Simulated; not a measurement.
# An interface of Ta on Li

Aim: for Li, strain Ta to the base's plane, then build the interface, and read its line-up and energy.

Method: DFT r2SCAN, scalar-relativistic, plane waves, PAW.

2 further runs of the same task are left out: 2 set aside as unsound or not needed.

### Step 1. The starting structure

It takes space group Fm-3m (No. 225, cubic). Conventional cell: a = 4.376 Å, b = 4.376 Å, c = 4.376 Å, α = 90.00°, β = 90.00°, γ = 90.00°. Li (site symmetry m-3m) has 12 Li at 3.09 Å as nearest neighbours.

As a file:

```cif
data_structure
_symmetry_space_group_name_H-M 'P 1'
_symmetry_Int_Tables_number 1
_cell_length_a 3.0946
_cell_length_b 3.0946
_cell_length_c 3.0946
_cell_angle_alpha 60.000
_cell_angle_beta 60.000
_cell_angle_gamma 60.000
_cell_volume 20.96
loop_
_atom_site_label
_atom_site_type_symbol
_atom_site_fract_x
_atom_site_fract_y
_atom_site_fract_z
_atom_site_occupancy
Li1 Li 0.00000 0.00000 0.00000 1
```

It is the result of an earlier relaxation at this level (volume 20.96 Å³/atom; gap on the mesh: none (metal)).

### Step 2. The film's bulk: Ta

Relaxed beforehand at this level: -9944.0751 eV/atom, gap on the mesh none (metal).

```
Ta
1.0
     0.00000   -2.10393   -2.10393
     2.10393    0.00000   -2.10393
     2.10393   -2.10393    0.00000
Ta
1
Direct
  0.00000 0.00000 0.00000
```


### Step 3. The film's bulk on the base's lattice

The (111) plane of Ta is fitted to the (111) plane of Li, a strain of +4.0 % along x and +4.0 % along y; the third vector and the atoms relax.

The input, input.yaml:

```yaml
crystal:
  lattice:
    - [3.0945867811, 0.0, 0.0]
    - [-1.5472933906, 2.6799907667, 0.0]
    - [1.5472933906, 0.8933302556, 2.3175672233]
  atoms:
    - { symbol: Ta, position: [0.0, 0.0, 0.0] }
basis:
  ecutwfc: 500
kpoints:
  mp_grid: { grid: [12, 12, 15] }
hamiltonian:
  xc: r2scan
scf:
  occupations: { method: gaussian, width: 0.1 }
output:
  forces: true
  stress: true
  eigenvalues: true
relax:
  adjacent_minimum: "off"
  f_tol: 0.01
  max_steps: 50
  cell: { fix: [a, b, gamma], stress_tol: 0.1 }
```

Output:

```text
Warning: crystal.symmetry: narrowed to the stabiliser of the k-point mesh — unitary ops 12 → 4; excluded 8 operations that carry a point of the 12×12×15 mesh (shift [0, 0, 0]) off the mesh (the run samples exactly the mesh kpoints.mp_grid names, as under crystal.symmetry.detect: false, and its converged state has the mesh's symmetry, not the crystal's; ε∞, the Born charges and the force constants of a linear response (`dielectric:` by the response, `phonons.method: dfpt`) are averaged over those of the crystal's operations that the state keeps within a tolerance, where `mesh_tensors`, `unaveraged_element` or `gamma_mean_max_change_ev_ang2` stands beside them; a row that `dielectric.field_direction` solves alone is averaged likewise, with nothing beside; a Γ-centred mesh of equal divisions is mapped onto itself by every operation and keeps the whole group, as does a half-shifted one under kpoints.further_shifts: images)
Warning: RAYON_NUM_THREADS=1 ignored (pool sized by the plan → 1); use --threads N
Engine: dft, aarch64-unknown-linux-gnu
Pseudopotentials: kind: paw
Pseudopotential: Ta, paw, valence charge 13, recommended cutoff 500 eV (meta_gga), Ta.paw
Functional definition: r2SCAN
  parameter k0 = 0.174
  parameter k1 = 0.065
  parameter a1 = 4.9479
  exchange = r2scan_x(k0 = k0, k1 = k1, a1 = a1)
  correlation = r2scan_c
Crystal: 1 atoms, lattice volume = 19.221 Å³
Basis set: ecut = 500 eV, 489 PW (Γ), exchange–correlation on 96×96×96 points (64 copies of the dense FFT grid, shifted against one another)
Bands: 11, of which v1, the nominal top of the filled ones, is band 7 counted from 1 (6 counted from 0)
Symmetry: 4 space group operations
k-points: 589 of 2160
Non-local potential: Ta, projectors of the file, l = 0: 3, l = 1: 2, l = 2: 2, l = 3: 1
PAW form: soft (Blöchl's): semilocal exchange-correlation on the pseudo side does not see the compensation charge
PAW frozen core: Ta, regenerated for the run's functional (the file was generated under x = pbe(κ = 0.804, μ = 0.2195149727645171), c = pbe(β = 0.06672455060314922))
PAW one-centre angular grid: Ta, 590 points (default); XC on 160 Gauss nodes
Initial density: superposition of atomic densities (neutral atoms: chi_scale 0, normalization atom), corrected by the library's trained network
Initial wavefunctions: pseudopotential atomic-orbital guess
Functional: x = r2scan, c = r2scan; τ floored in thin density (d = 2e-4 eV/Å³)
SCF iter   1: F=—  HF=-9944.007228 eV  |F-HF|=—  |Δ(HF+E_count)|=         —  Δρ=6.68e-3  dr2=2.59e-3  dr2_τ=1.47e-2  ethr=1.77e-3  ⟨swp⟩=5.7  Hψ=39194  notcnv=0
preconditioner: auto → none  [metal: Δε(μ)=0.003 eV  Ē_g=8.086 eV  σ=0.100 eV  W_gap=0.02  n_scr=6 (ndim 8)  ℏωp=18.9 eV  f_vac=0.000  D(μ)=1.59/eV (n_scr^D=14)  sad-step TF]
SCF iter   2: F=—  HF=-9944.022223 eV  |F-HF|=—  |Δ(HF+E_count)|=   1.50e-2  Δρ=4.55e-3  dr2=1.37e-3  dr2_τ=3.15e-4  ethr=1.99e-5  ⟨swp⟩=3.0  Hψ=15220  notcnv=0  defer=1
SCF iter   3: F=—  HF=-9944.023502 eV  |F-HF|=—  |Δ(HF+E_count)|=   1.28e-3  Δρ=6.29e-4  dr2=6.99e-5  dr2_τ=3.11e-5  ethr=1.05e-5  ⟨swp⟩=2.6  Hψ=10427  notcnv=0  defer=1
SCF iter   4: F=—  HF=-9944.023482 eV  |F-HF|=—  |Δ(HF+E_count)|=   2.05e-5  Δρ=3.93e-4  dr2=1.05e-5  dr2_τ=4.86e-6  ethr=5.37e-7  ⟨swp⟩=2.3  Hψ=8336  notcnv=0  defer=1
SCF iter   5: F=—  HF=-9944.023488 eV  |F-HF|=—  |Δ(HF+E_count)|=   6.63e-6  Δρ=4.12e-5  dr2=1.56e-7  dr2_τ=3.39e-8  ethr=8.04e-8  ⟨swp⟩=2.4  Hψ=10392  notcnv=0  defer=1
SCF iter   6: F=-9944.023488 eV  HF=-9944.023488 eV  |F-HF|=5.55e-9  |Δ(HF+E_count)|=   5.97e-8  Δρ=8.17e-6  dr2=8.11e-9  dr2_τ=9.10e-10  ethr=7.69e-10  ⟨swp⟩=6.0  Hψ=30147  notcnv=0
SCF 1 converged in 6 iterations: F = -9944.023488 eV  dr2 = 8.11e-9
relax step   1: F+E_penalty+E_count = -9944.02348831 eV  Δ(F+E_penalty+E_count) = +0.000e0 eV  max|allowed force component| = 0.000e0 eV/Å  Δτ_max = 0.0000 Å  P = -5.773 GPa  Ω = 19.221 Å³  fix = [a, b, gamma]  reactions: a -11.523, b -7.568 GPa; gamma +2.284 GPa/rad  (6 SCF iters, dr2 threshold 1.00e-7 eV, accepted)
Crystal: 1 atoms, lattice volume = 19.473 Å³
Basis set: ecut = 500 eV, 513 PW (Γ), exchange–correlation on 96×96×96 points (64 copies of the dense FFT grid, shifted against one another)
Initial density: handed on by an earlier stage of this run
Initial wavefunctions: those handed on with the density
iter 1 solved again at ethr=7.93e-6 eV; its pass at ethr=3.10e-3 eV (dr2=1.03e-3 eV) is discarded
SCF iter   1: F=—  HF=-9944.019789 eV  |F-HF|=—  |Δ(HF+E_count)|=         —  Δρ=2.50e-3  dr2=1.08e-3  dr2_τ=3.69e-3  ethr=7.93e-6  ⟨swp⟩=2.0  Hψ=45434  notcnv=0
preconditioner: auto → none  [metal: Δε(μ)=0.002 eV  Ē_g=7.975 eV  σ=0.100 eV  W_gap=0.01  n_scr=6 (ndim 8)  ℏωp=18.8 eV  f_vac=0.000  D(μ)=1.43/eV (n_scr^D=14)]
SCF iter   2: F=—  HF=-9944.023745 eV  |F-HF|=—  |Δ(HF+E_count)|=   3.96e-3  Δρ=8.24e-4  dr2=4.21e-5  dr2_τ=2.10e-5  ethr=7.93e-6  ⟨swp⟩=2.1  Hψ=9452  notcnv=0
SCF iter   3: F=—  HF=-9944.023784 eV  |F-HF|=—  |Δ(HF+E_count)|=   3.89e-5  Δρ=4.74e-4  dr2=1.28e-5  dr2_τ=7.47e-7  ethr=3.24e-7  ⟨swp⟩=1.4  Hψ=7262  notcnv=0
SCF iter   4: F=—  HF=-9944.023798 eV  |F-HF|=—  |Δ(HF+E_count)|=   1.44e-5  Δρ=1.56e-4  dr2=1.64e-6  dr2_τ=8.04e-8  ethr=9.82e-8  ⟨swp⟩=2.7  Hψ=9786  notcnv=0
SCF iter   5: F=-9944.023800 eV  HF=-9944.023800 eV  |F-HF|=1.97e-8  |Δ(HF+E_count)|=   1.32e-6  Δρ=2.31e-5  dr2=4.38e-8  dr2_τ=1.87e-9  ethr=7.69e-10  ⟨swp⟩=3.2  Hψ=26760  notcnv=0
SCF 2 converged in 5 iterations: F = -9944.023800 eV  dr2 = 4.38e-8
relax step   2: F+E_penalty+E_count = -9944.02379980 eV  Δ(F+E_penalty+E_count) = -3.115e-4 eV  max|allowed force component| = 0.000e0 eV/Å  Δτ_max = 0.0000 Å  P = -8.048 GPa  Ω = 19.473 Å³  energy of the carried Pulay correction = -8.927e-5 eV  fix = [a, b, gamma]  reactions: a -13.955, b -8.926 GPa; gamma +2.903 GPa/rad  (5 SCF iters, dr2 threshold 1.00e-7 eV, accepted)
Crystal: 1 atoms, lattice volume = 19.369 Å³
Basis set: ecut = 500 eV, 497 PW (Γ), exchange–correlation on 96×96×96 points (64 copies of the dense FFT grid, shifted against one another)
iter 1 solved again at ethr=9.87e-7 eV; its pass at ethr=3.10e-3 eV (dr2=1.28e-4 eV) is discarded
SCF iter   1: F=—  HF=-9944.023603 eV  |F-HF|=—  |Δ(HF+E_count)|=         —  Δρ=9.88e-4  dr2=1.65e-4  dr2_τ=6.15e-4  ethr=9.87e-7  ⟨swp⟩=2.0  Hψ=45282  notcnv=0
preconditioner: auto → none  [metal: Δε(μ)=0.001 eV  Ē_g=8.017 eV  σ=0.100 eV  W_gap=0.01  n_scr=6 (ndim 8)  ℏωp=18.9 eV  f_vac=0.000  D(μ)=1.45/eV (n_scr^D=14)]
SCF iter   2: F=—  HF=-9944.024264 eV  |F-HF|=—  |Δ(HF+E_count)|=   6.62e-4  Δρ=3.13e-4  dr2=5.72e-6  dr2_τ=3.31e-6  ethr=9.87e-7  ⟨swp⟩=2.0  Hψ=9710  notcnv=0
SCF iter   3: F=—  HF=-9944.024269 eV  |F-HF|=—  |Δ(HF+E_count)|=   4.72e-6  Δρ=1.79e-4  dr2=1.76e-6  dr2_τ=1.09e-7  ethr=4.40e-8  ⟨swp⟩=1.8  Hψ=7721  notcnv=0
SCF iter   4: F=-9944.024271 eV  HF=-9944.024271 eV  |F-HF|=3.97e-9  |Δ(HF+E_count)|=   2.20e-6  Δρ=6.90e-6  dr2=6.18e-9  dr2_τ=3.31e-9  ethr=7.69e-10  ⟨swp⟩=3.5  Hψ=28446  notcnv=0
SCF 3 converged in 4 iterations: F = -9944.024271 eV  dr2 = 6.18e-9
relax step   3: F+E_penalty+E_count = -9944.02427114 eV  Δ(F+E_penalty+E_count) = -4.713e-4 eV  max|allowed force component| = 0.000e0 eV/Å  Δτ_max = 0.0000 Å  P = -7.132 GPa  Ω = 19.369 Å³  energy of the carried Pulay correction = -5.262e-5 eV  fix = [a, b, gamma]  reactions: a -13.046, b -8.317 GPa; gamma +2.730 GPa/rad  (4 SCF iters, dr2 threshold 1.00e-7 eV, accepted)
[... from here on, the SCF cycles and remarks between the steps are left out ...]
relax step   4: F+E_penalty+E_count = -9944.02431287 eV  Δ(F+E_penalty+E_count) = -4.174e-5 eV  max|allowed force component| = 0.000e0 eV/Å  Δτ_max = 0.0000 Å  P = -7.089 GPa  Ω = 19.364 Å³  energy of the carried Pulay correction = -5.080e-5 eV  fix = [a, b, gamma]  reactions: a -13.095, b -8.200 GPa; gamma +2.826 GPa/rad  (4 SCF iters, dr2 threshold 6.44e-8 eV, accepted)
relax step   5: F+E_penalty+E_count = -9944.02463363 eV  Δ(F+E_penalty+E_count) = -3.208e-4 eV  max|allowed force component| = 0.000e0 eV/Å  Δτ_max = 0.0000 Å  P = -6.978 GPa  Ω = 19.349 Å³  energy of the carried Pulay correction = -4.545e-5 eV  fix = [a, b, gamma]  reactions: a -13.334, b -7.753 GPa; gamma +3.222 GPa/rad  (4 SCF iters, dr2 threshold 1.00e-7 eV, accepted)
relax step   6: F+E_penalty+E_count = -9944.02633514 eV  Δ(F+E_penalty+E_count) = -1.702e-3 eV  max|allowed force component| = 0.000e0 eV/Å  Δτ_max = 0.0000 Å  P = -6.673 GPa  Ω = 19.306 Å³  energy of the carried Pulay correction = -3.040e-5 eV  fix = [a, b, gamma]  reactions: a -13.729, b -6.603 GPa; gamma +4.114 GPa/rad  (5 SCF iters, dr2 threshold 1.00e-7 eV, accepted)
relax step   7: F+E_penalty+E_count = -9944.03311607 eV  Δ(F+E_penalty+E_count) = -6.781e-3 eV  max|allowed force component| = 0.000e0 eV/Å  Δτ_max = 0.0000 Å  P = -5.991 GPa  Ω = 19.203 Å³  energy of the carried Pulay correction = +6.795e-6 eV  fix = [a, b, gamma]  reactions: a -14.018, b -4.209 GPa; gamma +5.663 GPa/rad  (5 SCF iters, dr2 threshold 1.00e-7 eV, accepted)
relax step   8: F+E_penalty+E_count = -9944.05787505 eV  Δ(F+E_penalty+E_count) = -2.476e-2 eV  max|allowed force component| = 0.000e0 eV/Å  Δτ_max = 0.0000 Å  P = -5.013 GPa  Ω = 19.045 Å³  energy of the carried Pulay correction = +6.468e-5 eV  fix = [a, b, gamma]  reactions: a -14.545, b -1.139 GPa; gamma +7.740 GPa/rad  (6 SCF iters, dr2 threshold 1.00e-7 eV, accepted)
relax step   9: F+E_penalty+E_count = -9944.10522104 eV  Δ(F+E_penalty+E_count) = -4.735e-2 eV  max|allowed force component| = 0.000e0 eV/Å  Δτ_max = 0.0000 Å  P = -3.532 GPa  Ω = 18.791 Å³  energy of the carried Pulay correction = +1.618e-4 eV  fix = [a, b, gamma]  reactions: a -16.207, b +2.336 GPa; gamma +10.705 GPa/rad  (6 SCF iters, dr2 threshold 1.00e-7 eV, accepted)
relax step  10: F+E_penalty+E_count = -9944.13331846 eV  Δ(F+E_penalty+E_count) = -2.810e-2 eV  max|allowed force component| = 0.000e0 eV/Å  Δτ_max = 0.0000 Å  P = -4.291 GPa  Ω = 18.831 Å³  energy of the carried Pulay correction = +1.536e-4 eV  fix = [a, b, gamma]  reactions: a -19.147, b +2.190 GPa; gamma +12.319 GPa/rad  (6 SCF iters, dr2 threshold 1.00e-7 eV, accepted)
relax step  11: F+E_penalty+E_count = -9944.14538757 eV  Δ(F+E_penalty+E_count) = -1.207e-2 eV  max|allowed force component| = 0.000e0 eV/Å  Δτ_max = 0.0000 Å  P = -7.004 GPa  Ω = 19.088 Å³  energy of the carried Pulay correction = +6.617e-5 eV  fix = [a, b, gamma]  reactions: a -21.473, b -0.499 GPa; gamma +12.109 GPa/rad  (6 SCF iters, dr2 threshold 1.00e-7 eV, accepted)
relax step  12: F+E_penalty+E_count = -9944.14640563 eV  Δ(F+E_penalty+E_count) = -1.018e-3 eV  max|allowed force component| = 0.000e0 eV/Å  Δτ_max = 0.0000 Å  P = -7.601 GPa  Ω = 19.151 Å³  energy of the carried Pulay correction = +4.629e-5 eV  fix = [a, b, gamma]  reactions: a -21.968, b -0.988 GPa; gamma +12.113 GPa/rad  (5 SCF iters, dr2 threshold 1.00e-7 eV, accepted)
relax step  13: F+E_penalty+E_count = -9944.14640508 eV  Δ(F+E_penalty+E_count) = +5.506e-7 eV  max|allowed force component| = 0.000e0 eV/Å  Δτ_max = 0.0000 Å  P = -7.753 GPa  Ω = 19.167 Å³  energy of the carried Pulay correction = +4.026e-5 eV  fix = [a, b, gamma]  reactions: a -22.060, b -1.132 GPa; gamma +12.083 GPa/rad  (4 SCF iters, dr2 threshold 6.01e-8 eV, accepted)
Basis set: ecut = 500 eV, 477 PW (Γ), exchange–correlation on 96×96×108 points (64 copies of the dense FFT grid, shifted against one another)
Initial wavefunctions: pseudopotential atomic-orbital guess (no wavefunctions were taken with the density)
iter 1 solved again at ethr=1.23e-7 eV; its pass at ethr=3.10e-3 eV (dr2=1.61e-5 eV) is discarded
SCF iter   1: F=—  HF=-9944.147511 eV  |F-HF|=—  |Δ(HF+E_count)|=         —  Δρ=7.53e-4  dr2=9.56e-6  dr2_τ=8.94e-5  ethr=1.23e-7  ⟨swp⟩=2.8  Hψ=55255  notcnv=0
preconditioner: auto → none  [metal: Δε(μ)=0.002 eV  Ē_g=8.232 eV  σ=0.100 eV  W_gap=0.01  n_scr=2 (ndim 8)  ℏωp=19.0 eV  f_vac=0.000  D(μ)=1.30/eV (n_scr^D=12)]
SCF iter   2: F=—  HF=-9944.147582 eV  |F-HF|=—  |Δ(HF+E_count)|=   7.06e-5  Δρ=3.74e-4  dr2=2.26e-6  dr2_τ=6.08e-6  ethr=7.36e-8  ⟨swp⟩=2.4  Hψ=8817  notcnv=0
SCF iter   3: F=—  HF=-9944.147604 eV  |F-HF|=—  |Δ(HF+E_count)|=   2.17e-5  Δρ=2.54e-5  dr2=5.41e-8  dr2_τ=2.36e-8  ethr=1.74e-8  ⟨swp⟩=2.0  Hψ=9450  notcnv=0
SCF iter   4: F=—  HF=-9944.147604 eV  |F-HF|=—  |Δ(HF+E_count)|=   2.10e-7  Δρ=8.05e-6  dr2=4.54e-9  dr2_τ=1.37e-9  ethr=4.16e-10  ⟨swp⟩=2.4  Hψ=9987  notcnv=0
SCF iter   5: F=—  HF=-9944.147604 eV  |F-HF|=—  |Δ(HF+E_count)|=   6.10e-9  Δρ=1.24e-6  dr2=3.33e-10  dr2_τ=4.79e-11  ethr=3.49e-11  ⟨swp⟩=2.3  Hψ=9923  notcnv=0
SCF iter   6: F=-9944.147604 eV  HF=-9944.147604 eV  |F-HF|=7.28e-12  |Δ(HF+E_count)|=  7.64e-11  Δρ=2.12e-7  dr2=6.89e-12  dr2_τ=1.00e-12  ethr=1.00e-12  ⟨swp⟩=5.0  Hψ=21810  notcnv=0
SCF 14 converged in 6 iterations: F = -9944.147604 eV  dr2 = 6.89e-12
relax step  14: F+E_penalty+E_count = -9944.14760378 eV  Δ(F+E_penalty+E_count) = -1.199e-3 eV  max|allowed force component| = 0.000e0 eV/Å  Δτ_max = 0.0000 Å  P = -7.704 GPa  Ω = 19.167 Å³  fix = [a, b, gamma]  reactions: a -21.968, b -1.120 GPa; gamma +12.037 GPa/rad  stress off target by 8.39e-2 GPa on what of the cell is left free  SCF on the basis re-selected at this cell (its energy is not comparable with the rows above)  (6 SCF iters)
basis re-selected at this cell: Δ(F+E_penalty+E_count) = -1.199e-3 eV, ΔP = +0.049 GPa vs the last step (what re-selecting the basis moved, of the pressure what is left beyond the Pulay correction that the steps carried, after the strain that the cell walked since its last selection, with what the two solves' SCF thresholds leave and, on support functions, any second-order correction that the steps lacked; it is no measure of the basis error at this ecutwfc). The dense FFT grid was sized anew with the basis: this SCF ran on 24×24×27 points, the steps before it on 24×24×24, so part of this shift can come from that change (see relax.cell in the input reference). This SCF's stress stands 8.39e-2 GPa from its target on what of the cell is left free (relax.cell.stress_tol is 1.00e-1 GPa) and its largest allowed force component is 0.00e0 eV/Å (relax.f_tol is 1.00e-2 eV/Å): within both
SCF converged after 6 iterations
Free energy (F): -9944.147604 eV
Harris-Foulkes:  -9944.147604 eV  (|F-HF|=7.28e-12)
Internal energy: -9944.141107 eV  (E = F + TS)
E sigma→0 (E₀):  -9944.144355 eV
Entropy (-TS):   -0.006497 eV (-6.497 meV/atom)
Fermi energy:    17.322766 eV
--- Per-component energies (eV) ---
  E_band       = -133.593404
  E_kinetic    = 365.395337
  E_local      = -593.395657  (includes V_loc(G=0)·N_el)
  E_nonlocal   = 14.790747
  E_hartree    = 204.886583
  E_xc         = -203.749692
  E_vxc        = -221.147229  (∫ρ·V_xc dr)
  E_paw        = -8422.786735  (= ΣΔE_a)
  E_vpaw       = -120.200629  (= ΣTr[D̂ρ^β])
  E_aug_tail   = 0.000083  (compensation charges beyond the density's cutoff)
  E_vtau       = 11.190823  (kinetic-family band-sum trace: ∫τ·v_τ [+ j·A + Jᵃ·Aᵃ] dr)
  E_ewald      = -1308.525492
  E_core_change = -0.756280  (= ΣΔE_core)
  E_smearing   = -0.006497  (= −TS)
  E_closure    = -0.000000  (closes the sum)
  Σ components = -9944.147604   (vs F -9944.147604, Δ=0.00e0)
--- Forces (eV/Å), atoms counted from 1 ---
  atom   1  Ta     0.00000000    -0.00000000     0.00000000
  max |Σ_I F_I| component: 2.47e-32 eV/Å
--- Stress (GPa, compression-positive) ---
      -16.073371      -8.471986      -3.370342
       -8.471986      -6.290765      -1.945868
       -3.370342      -1.945868      -0.746931
  P = ⅓ Tr σ = -7.7037 GPa (-77.037 kbar)
--- Band table (eV; the first three rows and the last of 589) ---
  k-point 0: bands = ["-51.8278", "-17.4214", "-17.0796", "-16.9060", "9.1832", "16.5610", "17.5839", "19.9869", "20.6206", "22.4571", "30.3201"]
  k-point 1: bands = ["-51.8209", "-17.4159", "-17.1011", "-16.9750", "9.3934", "16.6790", "17.8039", "19.8475", "20.2469", "22.2665", "30.7025"]
  k-point 2: bands = ["-51.8015", "-17.4001", "-17.1670", "-17.1613", "9.9911", "17.0163", "18.4530", "19.3735", "19.4776", "21.8102", "31.6225"]
  k-point 588: bands = ["-51.7804", "-18.0953", "-17.2075", "-16.9172", "12.5110", "16.5868", "16.8080", "20.6091", "22.7895", "23.8891", "26.3229"]
--- Relaxed structure (13 steps of the walk, 13 accepted, 1 SCFs on fresh bases) ---
  F+E_penalty+E_count = -9944.14760378 eV   max|allowed force component| = 0.000e0 eV/Å   (the final SCF, on the basis selected at the relaxed cell)
  cell:  # Å, volume = 19.1672 Å³
    - [3.0541148613748197, -0.023366473737440403, 0.4983008803712963]
    - [-1.5472933905899793, 2.679990766659624, 2.9816269815924247e-12]
    - [1.8934946612741441, 1.09320965241622, 2.7658808456920254]
  atoms:
    - { symbol: Ta, position: [0.0, 0.0, 0.0] }
```

It took 4 min on 1 thread of an Arm CPU, shared host; peak memory 0.49 GiB.

Step by step:

| step | E - E(step 1) (eV/cell) | largest force component (eV/Å) | pressure (GPa) | volume (Å³) |
| --- | --- | --- | --- | --- |
| 1 | 0.0000 | 0.0000 | -5.77 | 19.22 |
| 2 | -0.0003 | 0.0000 | -8.05 | 19.47 |
| 3 | -0.0008 | 0.0000 | -7.13 | 19.37 |
| 4 | -0.0008 | 0.0000 | -7.09 | 19.36 |
| 5 | -0.0011 | 0.0000 | -6.98 | 19.35 |
| 6 | -0.0028 | 0.0000 | -6.67 | 19.31 |
| 7 | -0.0096 | 0.0000 | -5.99 | 19.20 |
| 8 | -0.0344 | 0.0000 | -5.01 | 19.05 |
| 9 | -0.0817 | 0.0000 | -3.53 | 18.79 |
| 10 | -0.1098 | 0.0000 | -4.29 | 18.83 |
| 11 | -0.1219 | 0.0000 | -7.00 | 19.09 |
| 12 | -0.1229 | 0.0000 | -7.60 | 19.15 |
| 13 | -0.1229 | 0.0000 | -7.75 | 19.17 |
| 14 | -0.1241 | 0.0000 | -7.70 | 19.17 |

Step 1 is the start. Step 14 repeats the geometry before it on a plane-wave basis chosen anew for that cell, so its energy need not be comparable with the rows above.

Lengths and angles in the start's conventional setting:

|  | before | after | change |
| --- | --- | --- | --- |
| a (Å) | 3.095 | 3.095 | 0.0 % |
| b (Å) | 3.095 | 3.095 | 0.0 % |
| c (Å) | 6.953 | 7.415 | +6.6 % |
| β (°) | 90.00 | 72.13 | -19.9 % |
| volume (Å³/atom) | 19.22 | 19.17 | -0.3 % |
| shortest distance (Å) | 2.926 | 2.781 | -5.0 % |
| space group (0.01 Å) | R-3m | C2/m | changed |

The pressure that remains comes from the held plane.

(Continued in part 2 of 2.)
